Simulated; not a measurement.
# CH₇NSi₂: a spread of methods and bases, part 2 of 2

Gaussian basis; the settings change from run to run. Earlier steps stand in the parts before.

**6. wB97X/x2c-TZVPPall**

Options: atoms shaken by 0.15 Å, finite nuclei.

File in.yaml:

```yaml
crystal:
  periodic: [false, false, false]
  atoms:
    - {symbol: C, position_ang: [-0.321221, 1.387425, -0.418796]}
    - {symbol: N, position_ang: [0.147009, 0.209112, -0.217303]}
    - {symbol: Si, position_ang: [0.103543, -1.019851, 1.695863]}
    - {symbol: Si, position_ang: [0.773726, -1.176812, -0.813647]}
    - {symbol: H, position_ang: [-0.684919, 1.445150, -1.200910]}
    - {symbol: H, position_ang: [-1.452537, 1.719334, 0.173748]}
    - {symbol: H, position_ang: [0.592402, 1.960559, -0.181747]}
    - {symbol: H, position_ang: [-1.358322, -1.252828, 2.155954]}
    - {symbol: H, position_ang: [1.333322, -0.297481, 2.503877]}
    - {symbol: H, position_ang: [0.122925, -2.169606, -2.087874]}
    - {symbol: H, position_ang: [1.949602, -1.025026, -1.424204]}
basis:
  gaussian: {orbitals: x2c-TZVPPall, nuclear_model: gaussian}
hamiltonian: {xc: {name: wB97X}}
```

The run is started by

```bash
$ dft run in.yaml --threads 2 --pin off --events-out ev --progress --plain --max-ram 4352MiB
```

The log of the run, shortened:

```text
Functional definition: wB97X
  name "wB97X"
  cite "Chai & Head-Gordon, J. Chem. Phys. 128, 084106 (2008) doi:10.1063/1.2834918"
  cite "Becke, J. Chem. Phys. 107, 8554 (1997) doi:10.1063/1.475007"
[...]
  # The coefficients of nought are those of the uniform gas.
[...]
      + exact_x_lr(omega)
[...]
      + integral(e_c_pw_opposite_spin*poly(b97_u_opposite, 1, cos1, cos2, cos3, cos4))
1352 factors; their error is unknown
320 factors; integrals over basis functions are off by at most 1.6e-5 eV
[...]
mean field -18424.61765179 eV, -677.0922100489 hartree, gradient 4.7e-5 eV, S^2 0.000000; 0 other end points of the search recorded, 0 dependent functions left out
reference -18424.61761203 eV, -677.0922085877 hartree; 24, 24 occupied and 220, 220 virtual orbitals, 1352 factors
Total energy: -18424.61761203 eV, -677.0922085877 hartree
Relativity: scalar
```

Wall time 12 s (2 threads of Arm Neoverse V1, shared host); peak memory 0.59 GiB.

**7. revPBE/def2-mTZVPP**

Set apart from the defaults: multiplicity 3, density fitting with cc-pVTZ-jkfit, D3(BJ) dispersion, relativity set to scalar, high accuracy.

File in.yaml:

```yaml
crystal:
  periodic: [false, false, false]
  atoms:
    - {symbol: C, position_ang: [-0.619621, 1.421902, -0.337025]}
    - {symbol: N, position_ang: [-0.076265, 0.122166, -0.035342]}
    - {symbol: Si, position_ang: [0.188907, -0.918671, 1.320792]}
    - {symbol: Si, position_ang: [0.738828, -1.186349, -0.820167]}
    - {symbol: H, position_ang: [-1.001845, 1.455972, -1.361161]}
    - {symbol: H, position_ang: [-1.449834, 1.662178, 0.333220]}
    - {symbol: H, position_ang: [0.132740, 2.212192, -0.234316]}
    - {symbol: H, position_ang: [-1.020159, -1.493836, 1.972559]}
    - {symbol: H, position_ang: [1.127225, -0.447554, 2.377622]}
    - {symbol: H, position_ang: [-0.047238, -1.967462, -1.814869]}
    - {symbol: H, position_ang: [2.092663, -0.917639, -1.380711]}
basis:
  gaussian: {orbitals: def2-mTZVPP, fitting: {mean_field: cc-pVTZ-jkfit}}
magnetization: {spin_polarized: true, initial_magnetization: 2}
hamiltonian: {xc: {name: revPBE}, dispersion: d3bj, pseudopotentials: {relativity: scalar}}
accuracy: high
output: {forces: true}
```

Same command.

The log of the run, shortened:

```text
Functional definition: revPBE
  name "revPBE"
  cite "Zhang & Yang, Phys. Rev. Lett. 80, 890 (1998) doi:10.1103/PhysRevLett.80.890"
  cite "Perdew, Burke & Ernzerhof, Phys. Rev. Lett. 77, 3865 (1996) doi:10.1103/PhysRevLett.77.3865"
[...]
610 factors; integrals over basis functions are off by at most 2.9e-1 eV
[...]
mean field -18419.24579650 eV, -676.8947980081 hartree, gradient 3.8e-8 eV, S^2 2.005816; 6 other end points of the search recorded, 0 dependent functions left out
[...]
reference -18419.24580247 eV, -676.8947982276 hartree; 25, 23 occupied and 107, 109 virtual orbitals, 610 factors
Total energy: -18419.83497208 eV, -676.9164498115 hartree
Relativity: scalar
Atom 0 at    -0.619621     1.421902    -0.337025 Å, force    -0.156452     0.534955    -0.106771 eV/Å
Atom 1 at    -0.076265     0.122166    -0.035342 Å, force     0.806476    -2.141729     0.474197 eV/Å
Atom 2 at     0.188907    -0.918671     1.320792 Å, force    -1.570117     1.120374     5.364344 eV/Å
Atom 3 at     0.738828    -1.186349    -0.820167 Å, force     1.235257    -0.244532    -5.560115 eV/Å
Atom 4 at    -1.001845     1.455972    -1.361161 Å, force    -0.039997    -0.088844    -0.234142 eV/Å
Atom 5 at    -1.449834     1.662178     0.333220 Å, force    -0.154190    -0.035777     0.197954 eV/Å
Atom 6 at     0.132740     2.212192    -0.234316 Å, force     0.209977     0.131520     0.039680 eV/Å
Atom 7 at    -1.020159    -1.493836     1.972559 Å, force    -0.377427     0.062378    -0.003573 eV/Å
Atom 8 at     1.127225    -0.447554     2.377622 Å, force     0.165446     0.322411     0.096449 eV/Å
Atom 9 at    -0.047238    -1.967462    -1.814869 Å, force    -0.329245     0.038920    -0.190450 eV/Å
Atom 10 at     2.092663    -0.917639    -1.380711 Å, force     0.210274     0.300322    -0.077574 eV/Å
Dipole moment:    -0.117036     0.267347    -0.063429 e Å
```

It took 17 s on 2 threads of Arm Neoverse V1, shared host.

Largest force 5.701 eV/Å, dipole 1.43 D, ⟨S²⟩ 2.006.

**8. r2SCANh/cc-pVTZ**

Changes to in.yaml since step 7:

```diff
@@ -15,6 +15,4 @@
 basis:
-  gaussian: {orbitals: def2-mTZVPP, fitting: {mean_field: cc-pVTZ-jkfit}}
-magnetization: {spin_polarized: true, initial_magnetization: 2}
-hamiltonian: {xc: {name: revPBE}, dispersion: d3bj, pseudopotentials: {relativity: scalar}}
-accuracy: high
+  gaussian: {orbitals: cc-pVTZ}
+hamiltonian: {xc: {name: r2SCANh}}
 output: {forces: true}
```

Same command.

The log of the run, shortened:

```text
Functional definition: r2SCANh
  name "r2SCANh"
  cite "Bursch, Neugebauer, Ehlert & Grimme, J. Chem. Phys. 156, 134105 (2022) doi:10.1063/5.0086040"
  cite "Furness, Kaplan, Ning, Perdew & Sun, J. Phys. Chem. Lett. 11, 8208 (2020) doi:10.1021/acs.jpclett.0c02405"
  cite "Furness, Kaplan, Ning, Perdew & Sun, J. Phys. Chem. Lett. 11, 9248 (2020) doi:10.1021/acs.jpclett.0c03077"
  parent r2scan
[...]
1309 factors; their error is unknown
[...]
mean field -18394.22867670 eV, -675.9754358129 hartree, gradient 4.0e-5 eV, S^2 0.000000; 0 other end points of the search recorded, 0 dependent functions left out
[...]
reference -18394.22868926 eV, -675.9754362741 hartree; 24, 24 occupied and 202, 202 virtual orbitals, 1309 factors
Total energy: -18394.22868926 eV, -675.9754362741 hartree
Atom 0 at    -0.619621     1.421902    -0.337025 Å, force    -0.093526     0.215364    -0.050977 eV/Å
Atom 1 at    -0.076265     0.122166    -0.035342 Å, force    -0.024077     0.016978    -0.008501 eV/Å
Atom 2 at     0.188907    -0.918671     1.320792 Å, force    -0.006815    -0.057786     0.192572 eV/Å
Atom 3 at     0.738828    -1.186349    -0.820167 Å, force     0.082214    -0.101012    -0.153319 eV/Å
Atom 4 at    -1.001845     1.455972    -1.361161 Å, force     0.030259    -0.001485     0.075435 eV/Å
Atom 5 at    -1.449834     1.662178     0.333220 Å, force     0.063079    -0.016435    -0.048494 eV/Å
Atom 6 at     0.132740     2.212192    -0.234316 Å, force    -0.055655    -0.051247    -0.008446 eV/Å
Atom 7 at    -1.020159    -1.493836     1.972559 Å, force     0.002957     0.000938     0.002839 eV/Å
Atom 8 at     1.127225    -0.447554     2.377622 Å, force    -0.002125    -0.002453     0.003562 eV/Å
Atom 9 at    -0.047238    -1.967462    -1.814869 Å, force     0.004016     0.000467    -0.001151 eV/Å
Atom 10 at     2.092663    -0.917639    -1.380711 Å, force    -0.000327    -0.003328    -0.003521 eV/Å
Dipole moment:    -0.073186     0.169402    -0.039997 e Å
```

Run time: 9 s. Hardware: 2 threads of Arm Neoverse V1, shared host; peak memory 0.62 GiB.

Largest force 0.240 eV/Å, dipole 0.91 D.

**9. wB97X-V/aug-cc-pVTZ**

Changes to in.yaml since step 8:

```diff
@@ -15,4 +15,3 @@
 basis:
-  gaussian: {orbitals: cc-pVTZ}
-hamiltonian: {xc: {name: r2SCANh}}
-output: {forces: true}
+  gaussian: {orbitals: aug-cc-pVTZ}
+hamiltonian: {xc: {name: wB97X-V}}
```

The command is unchanged.

The log of the run, shortened:

```text
Functional definition: wB97X-V
  name "wB97X-V"
  cite "Mardirossian & Head-Gordon, Phys. Chem. Chem. Phys. 16, 9904 (2014) doi:10.1039/C3CP54374A"
  cite "Becke, J. Chem. Phys. 107, 8554 (1997) doi:10.1063/1.475007"
  cite "Vydrov & Van Voorhis, J. Chem. Phys. 133, 244103 (2010) doi:10.1063/1.3521275"
[...]
      + integral(e_c_pw_opposite_spin*poly(b97_u_opposite, cos0, cos1)) + vv10(b, c)
1542 factors; their error is unknown
595 factors; integrals over basis functions are off by at most 2.1e-5 eV
[...]
mean field -18394.14180135 eV, -675.9722432026 hartree, gradient 6.1e-5 eV, S^2 0.000000; 0 other end points of the search recorded, 0 dependent functions left out
reference -18394.14179742 eV, -675.9722430580 hartree; 24, 24 occupied and 329, 329 virtual orbitals, 1542 factors
Total energy: -18394.14179742 eV, -675.9722430580 hartree
```

It took 27 s on 2 threads of Arm Neoverse V1, shared host; peak memory 1.3 GiB.

**10. BLYP/x2c-TZVPPall**

This run has charge -1, multiplicity 2, finite nuclei.

Changes to in.yaml since step 9:

```diff
@@ -15,3 +15,6 @@
 basis:
-  gaussian: {orbitals: aug-cc-pVTZ}
-hamiltonian: {xc: {name: wB97X-V}}
+  gaussian: {orbitals: x2c-TZVPPall, nuclear_model: gaussian}
+total_charge: -1
+magnetization: {spin_polarized: true, initial_magnetization: 1}
+hamiltonian: {xc: {name: BLYP}}
+output: {forces: true}
```

The command is unchanged.

The log of the run, shortened:

```text
Functional definition: BLYP
  name "BLYP"
  cite "Becke, Phys. Rev. A 38, 3098 (1988) doi:10.1103/PhysRevA.38.3098"
  cite "Lee, Yang & Parr, Phys. Rev. B 37, 785 (1988) doi:10.1103/PhysRevB.37.785"
[...]
1352 factors; their error is unknown
[...]
mean field -18429.27800834 eV, -677.2634749930 hartree, gradient 4.9e-6 eV, S^2 0.754023; 4 other end points of the search recorded, 0 dependent functions left out
[...]
reference -18429.27839389 eV, -677.2634891619 hartree; 25, 24 occupied and 219, 220 virtual orbitals, 1352 factors
Total energy: -18429.27839389 eV, -677.2634891619 hartree
Relativity: scalar
Atom 0 at    -0.619621     1.421902    -0.337025 Å, force    -0.013429    -0.156152     0.014244 eV/Å
Atom 1 at    -0.076265     0.122166    -0.035342 Å, force    -0.238220     0.392466    -0.110506 eV/Å
Atom 2 at     0.188907    -0.918671     1.320792 Å, force     0.029042    -0.882484     2.067748 eV/Å
Atom 3 at     0.738828    -1.186349    -0.820167 Å, force     0.955073    -1.332427    -1.539230 eV/Å
Atom 4 at    -1.001845     1.455972    -1.361161 Å, force    -0.067800     0.059013    -0.303353 eV/Å
Atom 5 at    -1.449834     1.662178     0.333220 Å, force    -0.203320     0.123282     0.210127 eV/Å
Atom 6 at     0.132740     2.212192    -0.234316 Å, force     0.168563     0.329455     0.005614 eV/Å
Atom 7 at    -1.020159    -1.493836     1.972559 Å, force    -0.508287     0.312059     0.311333 eV/Å
Atom 8 at     1.127225    -0.447554     2.377622 Å, force    -0.033536     0.532161     0.398463 eV/Å
Atom 9 at    -0.047238    -1.967462    -1.814869 Å, force    -0.279287     0.200653    -0.577402 eV/Å
Atom 10 at     2.092663    -0.917639    -1.380711 Å, force     0.191200     0.421973    -0.477038 eV/Å
Dipole moment:    -0.229255     0.546167    -0.127020 e Å
```

Run time: 16 s. Hardware: 2 threads of Arm Neoverse V1, shared host; peak memory 0.5 GiB.

Largest force 2.249 eV/Å, ⟨S²⟩ 0.754.

**11. The runs in one table**

| level | charge | multiplicity | geometry | functions | energy (eV) | time |
| --- | --- | --- | --- | --- | --- | --- |
| LC-wPBE/pcseg-2 | 0 | 1 | relaxed | 226 | -18391.216 | 3.8 s |
| wB97M-V/cc-pVTZ-DK | 0 | 1 | relaxed | 226 | -18428.675 | 1.8 min |
| wB97/aug-cc-pVDZ | 0 | 1 | shaken | 163 | -18393.556 | 37 s |
| HSE06/def2-SVPD | 0 | 3 | relaxed, point charge | 144 | -18374.875 | 14 s |
| wB97X/x2c-TZVPPall | 0 | 1 | shaken | 244 | -18424.618 | 12 s |
| revPBE/def2-mTZVPP | 0 | 3 | relaxed | 132 | -18419.835 | 17 s |
| r2SCANh/cc-pVTZ | 0 | 1 | relaxed | 226 | -18394.229 | 9 s |
| wB97X-V/aug-cc-pVTZ | 0 | 1 | relaxed | 353 | -18394.142 | 27 s |
| BLYP/x2c-TZVPPall | -1 | 2 | relaxed | 244 | -18429.278 | 16 s |

**12. Summary of results**

What follows sums up all 2 parts.

| quantity | value |
| --- | --- |
| runs | 9 |
| quickest | LC-wPBE/pcseg-2, 3.8 s |
| slowest | wB97M-V/cc-pVTZ-DK, 1.8 min |
| spread of total energies, same state and geometry | 37.5 eV |
| dipole, same state and geometry | 0.79 to 0.91 D |

In words: wB97M-V/cc-pVTZ-DK took 28 times as long as LC-wPBE/pcseg-2. The jobs differ in tasks and options as well as level. Total energies at one charge and spin differ by 37 eV between levels, so only differences within one level mean anything. Some of these runs are scalar-relativistic and others not, which shifts the totals of all-electron atoms past neon by eV; core potentials, where a basis has them, take the core out of the total altogether. At the PBE0-D4/def2-TZVP geometry and in the same state, runs without warnings or point charges leave forces up to 0.34 eV/Å (wB97M-V/cc-pVTZ-DK).
